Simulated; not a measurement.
# KCo2As2 (I4/mmm): the volume at zero pressure, part 3 of 3

Where does the pressure of KCo2As2 (I4/mmm) vanish?

DFT r²SCAN, scalar-relativistic, plane waves, PAW. Earlier steps stand in the parts before.

## (4) A new volume, run 3

Input file input.yaml:

```yaml
crystal:
  lattice:
    - [-1.8761912319, 1.8761912319, 6.9178031954]
    - [1.8761912319, -1.8761912319, 6.9178031954]
    - [1.8761912319, 1.8761912319, -6.9178031954]
  atoms:
    - { symbol: K, position: [0.0, 0.0, 0.0] }
    - { symbol: Co, position: [0.75, 0.25, 0.5], spin: 0.05 }
    - { symbol: Co, position: [0.25, 0.75, 0.5], spin: 0.05 }
    - { symbol: As, position: [0.3443615211, 0.3443615211, 0.0] }
    - { symbol: As, position: [0.6556384789, 0.6556384789, 0.0] }
basis:
  ecutwfc: 500
  ecutrho_ratio: 4
kpoints:
  mp_grid: { grid: [14, 14, 14] }
hamiltonian:
  xc: r2scan
scf:
  occupations: { method: gaussian, width: 0.05 }
output:
  forces: true
  stress: true
  eigenvalues: true
  populations: true
magnetization:
  spin_polarized: true
relax:
  f_tol: 0.01
  max_steps: 40
  cell: { stress_tol: 0.1, fix: [volume] }
```

Started as:

```console
> dft run input.yaml --threads 4 --pin off --max-ram 10240MiB --backend cpu --events-out ev --progress --plain --runs-dir out
```

Log (excerpt; [...] marks lines left out):

```text
Warning: RAYON_NUM_THREADS=4 ignored (pool sized by the plan → 4); use --threads N
[...]
Pseudopotentials: kind: paw
Pseudopotential: K, paw, valence charge 9, recommended cutoff 500 eV (meta_gga), K.paw
Pseudopotential: Co, paw, valence charge 17, recommended cutoff 500 eV (meta_gga), Co.paw
Pseudopotential: As, paw, valence charge 15, recommended cutoff 500 eV (meta_gga), As.paw
Functional definition: r2SCAN
[...]
Crystal: 5 atoms, lattice volume = 97.405 Å³
[...]
WARN: the starting moments were not kept: the SCF closed with an absolute magnetisation of 2.9e-4 μB, where they sum to 0.1 μB in size (2 sites). That is at most 0.1 of that sum. Measured as dr2_m measures the in/out step, that magnetisation stands 9.6e-8 eV from none, at or under the [...]
  atoms:
    - { symbol: K, position: [-1.2538109476215758e-20, -1.2538109476215686e-20, 6.576082702260672e-35] }
    - { symbol: Co, position: [0.75, 0.25, 0.5] }
    - { symbol: Co, position: [0.25, 0.75, 0.5] }
    - { symbol: As, position: [0.3449694903316939, 0.3449694903316939, 1.8327761677957348e-34] }
    - { symbol: As, position: [0.6550305096683062, 0.6550305096683062, 2.1830874862660002e-34] }
--- Löwdin populations: 5 sites ---
  site symbol       q [e]    m [muB]
     0      K      8.2572    -0.0000
     1     Co     16.5654     0.0000
     2     Co     16.5654     0.0000
     3     As     15.5456    -0.0000
     4     As     15.5456    -0.0000
  spilling = 0.007132 (of n_electrons = 73.000000)
```

It took 8.9 min on 4 threads of Arm Neoverse V1, shared host; peak memory 2 GiB.

Relaxation path:

```csv
step,energy from step 1 (meV/atom),largest force component (eV/Å),pressure (GPa),volume (Å³/atom)
1,0.0,0.122,-0.49,19.481
2,-0.2,0.041,-0.75,19.481
3,-0.2,0.000,-0.88,19.481
4,-0.2,0.000,-0.88,19.481
```

Step 1 is the start. Step 4 repeats the geometry before it on a plane-wave basis chosen anew for the final cell, which leaves the energy as it was.

Result: volume 19.481 Å³/atom, pressure -0.88 GPa, no gap, no moment left.

## (5) A new volume, run 4

Input file input.yaml:

```yaml
crystal:
  lattice:
    - [-1.8651266145, 1.8651266145, 6.8650878344]
    - [1.8651266145, -1.8651266145, 6.8650878344]
    - [1.8651266145, 1.8651266145, -6.8650878344]
  atoms:
    - { symbol: K, position: [0.0, 0.0, 0.0] }
    - { symbol: Co, position: [0.75, 0.25, 0.5], spin: 0.05 }
    - { symbol: Co, position: [0.25, 0.75, 0.5], spin: 0.05 }
    - { symbol: As, position: [0.3449694903, 0.3449694903, 0.0] }
    - { symbol: As, position: [0.6550305097, 0.6550305097, 0.0] }
basis:
  ecutwfc: 500
  ecutrho_ratio: 4
kpoints:
  mp_grid: { grid: [14, 14, 14] }
hamiltonian:
  xc: r2scan
scf:
  occupations: { method: gaussian, width: 0.05 }
output:
  forces: true
  stress: true
  eigenvalues: true
  populations: true
magnetization:
  spin_polarized: true
relax:
  f_tol: 0.01
  max_steps: 40
  cell: { stress_tol: 0.1, fix: [volume] }
```

Started as:

```console
> dft run input.yaml --threads 4 --pin off --max-ram 10240MiB --backend cpu --events-out ev --progress --plain --runs-dir out
```

Log (excerpt; [...] marks lines left out):

```text
Warning: RAYON_NUM_THREADS=4 ignored (pool sized by the plan → 4); use --threads N
[...]
Pseudopotentials: kind: paw
Pseudopotential: K, paw, valence charge 9, recommended cutoff 500 eV (meta_gga), K.paw
Pseudopotential: Co, paw, valence charge 17, recommended cutoff 500 eV (meta_gga), Co.paw
Pseudopotential: As, paw, valence charge 15, recommended cutoff 500 eV (meta_gga), As.paw
Functional definition: r2SCAN
[...]
Crystal: 5 atoms, lattice volume = 95.526 Å³
[...]
WARN: the starting moments were not kept: the SCF closed with an absolute magnetisation of 5.4e-5 μB, where they sum to 0.1 μB in size (2 sites). That is at most 0.1 of that sum. Measured as dr2_m measures the in/out step, that magnetisation stands 3.0e-9 eV from none, at or under the [...]
  atoms:
    - { symbol: K, position: [2.5268773216335988e-20, 2.526877321633602e-20, 4.00687161219412e-35] }
    - { symbol: Co, position: [0.75, 0.25000000000000006, 0.5] }
    - { symbol: Co, position: [0.25000000000000006, 0.75, 0.5] }
    - { symbol: As, position: [0.3462878620732444, 0.3462878620732444, 3.0781423620376633e-35] }
    - { symbol: As, position: [0.6537121379267555, 0.6537121379267555, 3.0976524582570703e-35] }
--- Löwdin populations: 5 sites ---
  site symbol       q [e]    m [muB]
     0      K      8.2569     0.0000
     1     Co     16.5673    -0.0000
     2     Co     16.5673    -0.0000
     3     As     15.5418     0.0000
     4     As     15.5418     0.0000
  spilling = 0.007190 (of n_electrons = 73.000000)
```

Run time: 8.2 min. Hardware: 4 threads of Arm Neoverse V1, shared host; peak memory 2 GiB.

Relaxation path:

```csv
step,energy from step 1 (meV/atom),largest force component (eV/Å),pressure (GPa),volume (Å³/atom)
1,0.0,0.266,0.95,19.105
2,-0.9,0.086,0.36,19.105
3,-1.0,0.001,0.06,19.105
4,-1.0,0.001,0.06,19.105
```

Step 1 is the start. Step 4 repeats the geometry before it on a plane-wave basis chosen anew for the final cell, which leaves the energy as it was.

Result: volume 19.105 Å³/atom, pressure 0.06 GPa, no gap, no moment left.

## (6) The runs together

```csv
run,functional,volume (Å³/atom),pressure (GPa),energy from the first of its functional (meV/atom),k mesh
1,PBE,19.641,0.07,0.0,8×8×8
2,r2SCAN,19.641,-1.22,0.0,14×14×14
3,r2SCAN,19.481,-0.88,-1.1,14×14×14
4,r2SCAN,19.105,0.06,-2.1,14×14×14
```

The functional changes along the chain: a cheaper one finds the volume first.

## (7) Results

What follows sums up all 3 parts. Changes of volume or cell count from the first structure of part 1.

| quantity | value |
| --- | --- |
| volume | 19.105 Å³/atom |
| pressure | 0.06 GPa |
| conventional cell | a = 3.739 Å, b = 3.739 Å, c = 13.666 Å, α = 90.00°, β = 90.00°, γ = 90.00° |
| gap on the mesh | none (metal) |

In words: The volume went from 19.08 to 19.11 Å³/atom (+0.1 %), where 0.06 GPa is left. Measured lattice constant a of KCo2As2: 3.8102 Å (295 K; powder; “Physical properties and electronic structure of single-crystal KCo2As2”, 2020, arxiv:2010.03447). This calculation gives 3.739 Å (-1.9 %). 3 values of this kind are on record (3.805 to 3.813 Å); this one was drawn at random among those near their median, those with a stated uncertainty first. The calculation has no thermal expansion or zero-point motion. A run loses the moments it was seeded with; other starts can end magnetic.
